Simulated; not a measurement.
Program: an electronic-structure code.

input.yaml

```yaml
crystal:
  lattice:
    - [5.675802, 0.0, 0.0]
    - [0.0, 5.675802, 0.0]
    - [0.0, 0.0, 20.932653]
  atoms:
    - { symbol: Al, position: [0.0, 0.0, 0.0477723] }
    - { symbol: As, position: [0.25, 0.25, 0.1155587] }
    - { symbol: Al, position: [0.5, 0.5, 0.0477723] }
    - { symbol: As, position: [0.75, 0.75, 0.1155587] }
    - { symbol: Al, position: [-0.00120224, 0.49890494, 0.18463099] }
    - { symbol: As, position: [0.24894102, 0.74883557, 0.25168549] }
    - { symbol: Al, position: [0.49888849, -0.00093567, 0.1846337] }
    - { symbol: As, position: [0.74776404, 0.25005317, 0.25180072] }
    - { symbol: Al, position: [-0.00202362, -0.00097908, 0.31948125] }
    - { symbol: As, position: [0.24613509, 0.24786728, 0.38810797] }
    - { symbol: Al, position: [0.49617153, 0.49773552, 0.32035738] }
    - { symbol: As, position: [0.74832232, 0.74980565, 0.38666257] }
    - { symbol: Al, position: [-0.00843139, 0.50445844, 0.45783069] }
    - { symbol: As, position: [0.22858805, 0.77389528, 0.52932577] }
    - { symbol: Al, position: [0.50311152, -0.00597133, 0.45772947] }
    - { symbol: As, position: [0.7711952, 0.2308731, 0.52954119] }
    - { symbol: Si, position: [0.40917125, 0.41181772, 0.52525723] }
basis:
  ecutwfc: 420.0
kpoints:
  mp_grid: { grid: [4, 4, 1] }
hamiltonian:
  xc: pbesol
  pseudopotentials: { kind: paw, paw: { folder: soft_1 } }
scf:
  occupations: { method: gaussian, width: 0.05 }
  lower_state_search: "off"
neb:
  images: 7
  f_tol: 0.03
  initial_path: linear
  max_iterations: 21
  optimiser: lbfgs
  spring: 1.0
  constraints: [{ sites: [0, 1, 2, 3] }]
  final_atoms:
    - { symbol: Al, position: [0.0, 0.0, 0.04777225] }
    - { symbol: As, position: [0.24999998, 0.24999998, 0.11555871] }
    - { symbol: Al, position: [0.49999996, 0.49999996, 0.04777225] }
    - { symbol: As, position: [0.74999995, 0.74999995, 0.11555871] }
    - { symbol: Al, position: [0.00084352, 0.50080418, 0.18463602] }
    - { symbol: As, position: [0.25112898, 0.7505761, 0.25173168] }
    - { symbol: Al, position: [0.50083158, 0.00064215, 0.18462824] }
    - { symbol: As, position: [0.75174483, 0.24991642, 0.25169467] }
    - { symbol: Al, position: [0.00386843, 0.00254373, 0.32015351] }
    - { symbol: As, position: [0.25346448, 0.25167933, 0.38821694] }
    - { symbol: Al, position: [0.50166504, 0.50027453, 0.31961038] }
    - { symbol: As, position: [0.75218044, 0.7500923, 0.38634052] }
    - { symbol: Al, position: [-0.0034736, 0.50624861, 0.45777656] }
    - { symbol: As, position: [0.27114966, 0.72605649, 0.52934898] }
    - { symbol: Al, position: [0.50840731, -0.00559816, 0.4576774] }
    - { symbol: As, position: [0.72845395, 0.26841261, 0.52937036] }
    - { symbol: Si, position: [0.09099916, 0.08844503, 0.52482831] }
  order_check: false
```

Run as:

```bash
$ dft run input.yaml --threads 4 --pin off --max-ram 10240MiB --backend cpu --events-out ev --progress --plain --runs-dir out
```

Q: What happens?

A: The program refused the input.

```
Error: 2 input errors — fix all and re-run
  1. invalid value for `neb.final_atoms`: atom 0 component z is constrained but differs between the endpoints (Δ = -1.047e-6 Å) — what is held must be identical in both
  2. invalid value for `neb.final_atoms`: atom 2 component z is constrained but differs between the endpoints (Δ = -1.047e-6 Å) — what is held must be identical in both
```
